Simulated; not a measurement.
# Si(111) (Fd-3m bulk, slab 7 Å thick) with one adsorbed Al per surface cell: simulated STM

Aim: relax Si(111) (Fd-3m bulk, slab 7 Å thick) with one adsorbed Al per surface cell, then simulate its STM images at several biases, and see how charge moves on adsorption.

Program: an electronic-structure code. Level of theory: DFT PBE, scalar-relativistic, plane waves, PAW. These are calculated values, not measurements.

### Step 1. The structure to begin with

Symmetry: P3m1, No. 156, trigonal system. The conventional cell has a = 3.840 Å, b = 3.840 Å, c = 24.755 Å, α = 90.00°, β = 90.00°, γ = 120.00°. Si (site symmetry 3m) has 3 Si at 2.35 Å as nearest neighbours. Si (site symmetry 3m) is surrounded by 4 Si at 2.35 Å. Si (site symmetry 3m) has 4 Si at 2.35 Å and 3 Al at 2.67 Å as nearest neighbours. Si (site symmetry 3m) is surrounded by 3 Al at 2.33 Å and 3 Si at 2.35 Å. Al (site symmetry 3m) has 6 Si at 2.33 to 2.67 Å as nearest neighbours.

Coordinates:

```cif
data_structure
_symmetry_space_group_name_H-M 'P 1'
_symmetry_Int_Tables_number 1
_cell_length_a 3.8403
_cell_length_b 3.8403
_cell_length_c 24.7550
_cell_angle_alpha 90.000
_cell_angle_beta 90.000
_cell_angle_gamma 120.000
_cell_volume 316.16
loop_
_atom_site_label
_atom_site_type_symbol
_atom_site_fract_x
_atom_site_fract_y
_atom_site_fract_z
_atom_site_occupancy
Si1 Si 0.33333 0.66667 0.34337 1
Si2 Si 0.00000 0.00000 0.37503 1
Si3 Si 0.00000 0.00000 0.47003 1
Si4 Si 0.66667 0.33333 0.50169 1
Si5 Si 0.66667 0.33333 0.59669 1
Si6 Si 0.33333 0.66667 0.62836 1
Al1 Al 0.00000 0.00000 0.65663 1
```

Slab cut from the bulk at the bulk's listed lattice constants, lower half held.

### Step 2. Relaxing the atoms

Input file input.yaml:

```yaml
crystal:
  lattice:
    - [3.8402545, 0.0, 0.0]
    - [-1.92012725, 3.32575796, 0.0]
    - [0.0, 0.0, 24.754997865]
  atoms:
    - { symbol: Si, position: [0.33333333, 0.66666667, 0.3433650064] }
    - { symbol: Si, position: [0.0, 0.0, 0.375030883] }
    - { symbol: Si, position: [0.0, 0.0, 0.4700285026] }
    - { symbol: Si, position: [0.66666667, 0.33333333, 0.5016943792] }
    - { symbol: Si, position: [0.66666667, 0.33333333, 0.5966919989] }
    - { symbol: Si, position: [0.33333333, 0.66666667, 0.6283578754] }
    - { symbol: Al, position: [0.0, 0.0, 0.6566349936], spin: 1.0 }
basis:
  ecutwfc: 420.0
  fft_grid_basis: typed
kpoints:
  mp_grid: { grid: [9, 9, 1] }
hamiltonian:
  xc: pbe
scf:
  occupations: { method: gaussian, width: 0.1 }
output:
  forces: true
  eigenvalues: true
  populations: true
efield:
  axis: 3
  dipole_correction: true
  ramp_width: 0.04
magnetization:
  spin_polarized: true
relax:
  adjacent_minimum: "off"
  f_tol: 0.04
  max_steps: 40
  constraints: [{ sites: [0, 1, 2] }]
```

On the command line:

```
$ dft run input.yaml --threads 1 --pin off --max-ram 2211MiB --backend cpu --events-out ev --progress --plain --runs-dir out
```

Output:

```text
Warning: RAYON_NUM_THREADS=1 ignored (pool sized by the plan → 1); use --threads N
Engine: dft, x86_64-unknown-linux-gnu
Pseudopotentials: kind: paw
Pseudopotential: Si, paw, valence charge 4, recommended cutoff 420 eV (normal), Si.paw
Pseudopotential: Al, paw, valence charge 3, recommended cutoff 420 eV (normal), Al.paw
Functional definition: PBE
  parameter kappa = 0.804
  parameter beta = 0.06672455060314922
  exchange = pbe_x(kappa = kappa, mu = beta*pi^2/3)
  correlation = pbe_c(beta = beta)
Crystal: 7 atoms, lattice volume = 316.165 Å³
Basis set: ecut = 420 eV, 6155 PW (Γ), exchange–correlation on 54×54×360 points (8 copies of the dense FFT grid, shifted against one another)
Bands: 21, of which v1, the nominal top of the filled ones, is band 14 counted from 1 (13 counted from 0)
Symmetry: 6 space group operations
k-points: 12 of 81 (time reversal used)
Non-local potential: Si, projectors of the file, l = 0: 2, l = 1: 2, l = 2: 2
Non-local potential: Al, projectors of the file, l = 0: 2, l = 1: 2, l = 2: 1
PAW form: soft (Blöchl's): semilocal exchange-correlation on the pseudo side does not see the compensation charge
PAW one-centre angular grid: Si, 110 points (default); XC on 64 Gauss nodes
PAW one-centre angular grid: Al, 110 points (default); XC on 64 Gauss nodes
Initial density: superposition of atomic densities (neutral atoms: chi_scale 0, normalization atom)
Starting moments: Σ|m| = 1 μB on 1 of 7 sites
Initial wavefunctions: pseudopotential atomic-orbital guess
Functional: x = pbe(κ = 0.804, μ = 0.2195149727645171), c = pbe(β = 0.06672455060314922)
SCF iter   1: F=—  HF=-4349.939960 eV  |F-HF|=—  |Δ(HF+E_count)|=         —  Δρ=1.59e-2 (↑1.48e-2 ↓1.59e-2)  dr2=9.50e0  dr2_m=4.89e-2  M=0.126 μB ∫|m|=0.213 μB  β_m=0.30  ethr=3.10e-3  p=-0.000 e·Å  D=-7.04e-11 V/Å  ΔV_dip=0.00 eV  dr2_dipole=1.45e0  V_vac-E_F(+/−)=6.38/6.38 eV  ⟨swp⟩=9.8  Hψ=3813  notcnv=0
efield: sawtooth ramp at fractional position 0.9800 (placed from the atoms, in the widest stretch of the axis that holds none; the zero of the levels goes with the place), width 0.0400; the density the first Hamiltonian is built on has a dipole p = -0.000 e·Å; the dipole correction subtracts the counter field D = -7.04e-11 V/Å, which shifts the + side's vacuum level by +0.00 eV against the − side's; the planar-averaged density in the ramp window peaks in size at 1.2e-8 e/Å³
preconditioner: auto → LDOS  [metal: Δε(μ)=0.023 eV  Ē_g=7.869 eV  σ=0.100 eV  W_gap=0.13  n_scr=14 (ndim 8)  ℏωp=10.9 eV  f_vac=0.497  D(μ)=4.85/eV (n_scr^D=12)]
spin=Collinear: LDOS preconditioning applied to the charge; magnetization (m = ρ↑ − ρ↓) channel mixes plain (no charge-response kernel on spin).
SCF iter   2: F=—  HF=-4349.086508 eV  |F-HF|=—  |Δ(HF+E_count)|=   8.53e-1  Δρ=1.02e-2 (↑9.97e-3 ↓1.02e-2)  dr2=3.41e0  dr2_m=1.96e-2  M=0.224 μB ∫|m|=0.245 μB  β_m=0.30  ethr=3.10e-3  p=0.054 e·Å  D=3.06e-2 V/Å  ΔV_dip=-0.76 eV  dr2_dipole=4.92e-1  V_vac-E_F(+/−)=5.32/6.08 eV  ⟨swp⟩=2.7  Hψ=1012  notcnv=0  defer=39  κ⁻¹=1.0e0(r=1)
SCF iter   3: F=—  HF=-4348.681412 eV  |F-HF|=—  |Δ(HF+E_count)|=   4.05e-1  Δρ=4.50e-3 (↑4.50e-3 ↓4.00e-3)  dr2=5.76e-1  dr2_m=1.35e-2  M=0.117 μB ∫|m|=0.189 μB  β_m=0.30  ethr=3.10e-3  p=0.117 e·Å  D=6.72e-2 V/Å  ΔV_dip=-1.66 eV  dr2_dipole=5.29e-3  V_vac-E_F(+/−)=3.91/5.57 eV  ⟨swp⟩=3.0  Hψ=1057  notcnv=0  defer=41  κ⁻¹=2.7e-3(r=2)
SCF iter   4: F=—  HF=-4348.730249 eV  |F-HF|=—  |Δ(HF+E_count)|=   4.88e-2  Δρ=3.90e-3 (↑3.48e-3 ↓3.90e-3)  dr2=1.21e0  dr2_m=6.68e-3  M=0.129 μB ∫|m|=0.167 μB  β_m=0.30  ethr=2.13e-3  p=0.077 e·Å  D=4.38e-2 V/Å  ΔV_dip=-1.09 eV  dr2_dipole=3.20e-1  V_vac-E_F(+/−)=4.35/5.44 eV  ⟨swp⟩=2.8  Hψ=982  notcnv=0  defer=43  κ⁻¹=1.6e-3(r=3)
SCF iter   5: F=—  HF=-4348.659975 eV  |F-HF|=—  |Δ(HF+E_count)|=   7.03e-2  Δρ=2.29e-3 (↑1.94e-3 ↓2.29e-3)  dr2=2.98e-1  dr2_m=5.07e-3  M=0.057 μB ∫|m|=0.126 μB  β_m=0.30  ethr=2.13e-3  p=0.091 e·Å  D=5.21e-2 V/Å  ΔV_dip=-1.29 eV  dr2_dipole=9.95e-2  V_vac-E_F(+/−)=3.88/5.17 eV  ⟨swp⟩=1.3  Hψ=499  notcnv=0  defer=42  κ⁻¹=2.2e-4(r=4)
[... 37 lines left out ...]
relax step   5: F+E_penalty+E_count = -4349.53726564 eV  Δ(F+E_penalty+E_count) = -8.672e-2 eV  max|allowed force component| = 3.252e-1 eV/Å  Δτ_max = 0.2000 Å  (6 SCF iters, dr2 threshold 1.00e-4 eV, accepted)
[... 58 lines left out ...]
relax step   9: F+E_penalty+E_count = -4349.60135087 eV  Δ(F+E_penalty+E_count) = -7.791e-8 eV  max|allowed force component| = 1.732e-2 eV/Å  Δτ_max = 0.0000 Å  (4 SCF iters, accepted)
SCF converged after 4 iterations
Magnetization: -0.7053 μB (13.1474 up, 13.8526 down)
Absolute magnetization: 0.7824 μB (∫|ρ↑−ρ↓|, with the PAW one-centre terms)
Spin contamination: 0.0513 ħ² per cell (⟨S²⟩ above its minimum at these occupations)
Per-site moments (μB) at R_I (Å): [(-0.18079896900547995, 0.9700622320909005), (-0.02161054520436164, 0.9700621715309593), (-0.037511726087410525, 0.9695528433291547), (-0.010823930662732892, 0.9695528433291547), (-0.004173621207354272, 0.9836946620446415), (-0.0012346199920340603, 0.9948915580567879), (0.0007387178598415391, 1.1360105358248362)]
Free energy (F): -4349.601351 eV
Harris-Foulkes:  -4349.601351 eV  (|F-HF|=9.84e-10)
Internal energy: -4349.588441 eV  (E = F + TS)
E sigma→0 (E₀):  -4349.594896 eV
Entropy (-TS):   -0.012910 eV (-1.844 meV/atom)
Fermi energy:    0.460357 eV
Dipole field:    D = 0.026867 V/Å  (p = 0.046944 e·Å, saw-weighted, corrected)
Work function:   Φ+ = 4.0259 eV   Φ− = 4.6910 eV
Levels:          The Fermi level and band energies are counted from a zero that moves with the ramp; work functions are not
--- Per-component energies (eV) ---
  E_band       = -122.024428
  E_kinetic    = 257.028829
  E_local      = -7158.258943  (includes V_loc(G=0)·N_el)
  E_nonlocal   = 166.847673
  E_hartree    = 3466.987224
  E_xc         = -366.748525
  E_vxc        = -303.749836  (∫ρ·V_xc dr)
  E_paw        = -3543.052542  (= ΣΔE_a)
  E_vpaw       = -17.666855  (= ΣTr[D̂ρ^β])
  E_aug_tail   = 0.000037  (compensation charges beyond the density's cutoff)
  E_efield     = 0.000631  (sawtooth field / dipole correction)
  E_vefield    = -0.200218  (∫n·V_field dr)
  E_ewald      = 2827.607177
  E_smearing   = -0.012910  (= −TS)
  E_closure    = -0.000000  (closes the sum)
  Σ components = -4349.601351   (vs F -4349.601351, Δ=0.00e0)
--- Forces (eV/Å), atoms counted from 1 ---
  atom   1  Si     0.00000000     0.00000000     0.37215994
  atom   2  Si     0.00000000    -0.00000000    -0.70991881
  atom   3  Si    -0.00000000     0.00000000     0.31078464
  atom   4  Si     0.00000000    -0.00000000     0.00884058
  atom   5  Si     0.00000000     0.00000000    -0.00737738
  atom   6  Si    -0.00000000    -0.00000000     0.01732331
  atom   7  Al    -0.00000000    -0.00000000     0.00819865
  max |Σ_I F_I| component: 1.09e-5 eV/Å
--- Band table (eV; the first three rows and the last of 24) ---
  k-point 0 ↑: bands = ["-11.5487", "-10.8917", "-9.8206", "-6.6640", "-4.7403", "-2.6612", "-0.8059", "-0.8059", "-0.3859", "-0.3859", "-0.1685", "0.1676", "0.1676", "1.1724", "1.9770", "2.1012", "2.1012", "2.5693", "3.2754", "3.3941", "3.3941"]
  k-point 1 ↑: bands = ["-11.4026", "-10.7457", "-9.6764", "-6.5553", "-4.6620", "-2.6908", "-1.8303", "-1.4409", "-1.1495", "-0.8332", "-0.6894", "-0.0456", "0.0015", "1.0672", "1.6022", "2.5198", "2.6292", "3.2525", "3.3909", "3.7976", "3.8332"]
  k-point 2 ↑: bands = ["-10.9708", "-10.3145", "-9.2519", "-6.3084", "-4.5983", "-3.7411", "-2.9949", "-2.7646", "-1.8570", "-1.7431", "-1.2475", "-0.5095", "0.0069", "0.5360", "1.0815", "2.3434", "2.6935", "2.9977", "3.0079", "4.3774", "4.5677"]
  k-point 11 ↓: bands = ["-8.5461", "-8.4340", "-7.6932", "-7.0764", "-6.8351", "-6.4244", "-5.3324", "-4.0232", "-3.7585", "-2.7901", "-2.4480", "-2.0587", "-1.3889", "-0.2367", "0.4570", "2.0647", "2.8117", "3.0382", "3.8496", "4.5687", "4.9392"]
--- Relaxed structure (9 steps of the walk, 9 accepted, 0 SCFs on fresh bases) ---
  F+E_penalty+E_count = -4349.60135087 eV   max|allowed force component| = 1.732e-2 eV/Å
  atoms:
    - { symbol: Si, position: [0.33333333333333326, 0.6666666666666665, 0.3433650064] }
    - { symbol: Si, position: [0.0, 0.0, 0.375030883] }
    - { symbol: Si, position: [0.0, 0.0, 0.4700285026] }
    - { symbol: Si, position: [0.6666666666666665, 0.33333333333333326, 0.5015444109488498] }
    - { symbol: Si, position: [0.6666666666666665, 0.33333333333333326, 0.5978770523505716] }
    - { symbol: Si, position: [0.33333333333333326, 0.6666666666666665, 0.636225683912671] }
    - { symbol: Al, position: [2.1746463287333163e-17, -1.0809774120685317e-33, 0.702214202095138] }
--- Löwdin populations: 7 sites ---
  site symbol       q [e]    m [muB]
     0     Si      3.9612    -0.5912
     1     Si      3.9635     0.0009
     2     Si      3.9420    -0.0789
     3     Si      3.9622    -0.0229
     4     Si      3.8862    -0.0087
     5     Si      4.1829    -0.0033
     6     Al      2.8035     0.0086
  spilling = 0.011056 (of n_electrons = 27.000000)
```

Run time: 1.8 min. Hardware: 1 thread of Intel Xeon 6975P-C (Granite Rapids), shared host; peak memory 0.61 GiB.

The steps of the relaxation:

| step | energy from step 1 (eV/cell) | largest force component (eV/Å) |
| --- | --- | --- |
| 1 | 0.0000 | 1.5730 |
| 2 | -0.3063 | 1.4184 |
| 3 | -0.5879 | 0.9157 |
| 4 | -0.7415 | 0.5900 |
| 5 | -0.8282 | 0.3252 |
| 6 | -0.8773 | 0.1874 |
| 7 | -0.8896 | 0.1475 |
| 8 | -0.8923 | 0.0174 |
| 9 | -0.8923 | 0.0173 |

Step 1 is the start.

The cell repeats along c, and a dipole correction in the vacuum removes the field between the copies.

Atoms 1, 2, 3, counted from 1, stay fixed.

Read from this run: work function 4.03 eV (top face), 4.69 eV (bottom face); dipole along +c 0.047 e·Å per cell.

[end of part 1 of 4]
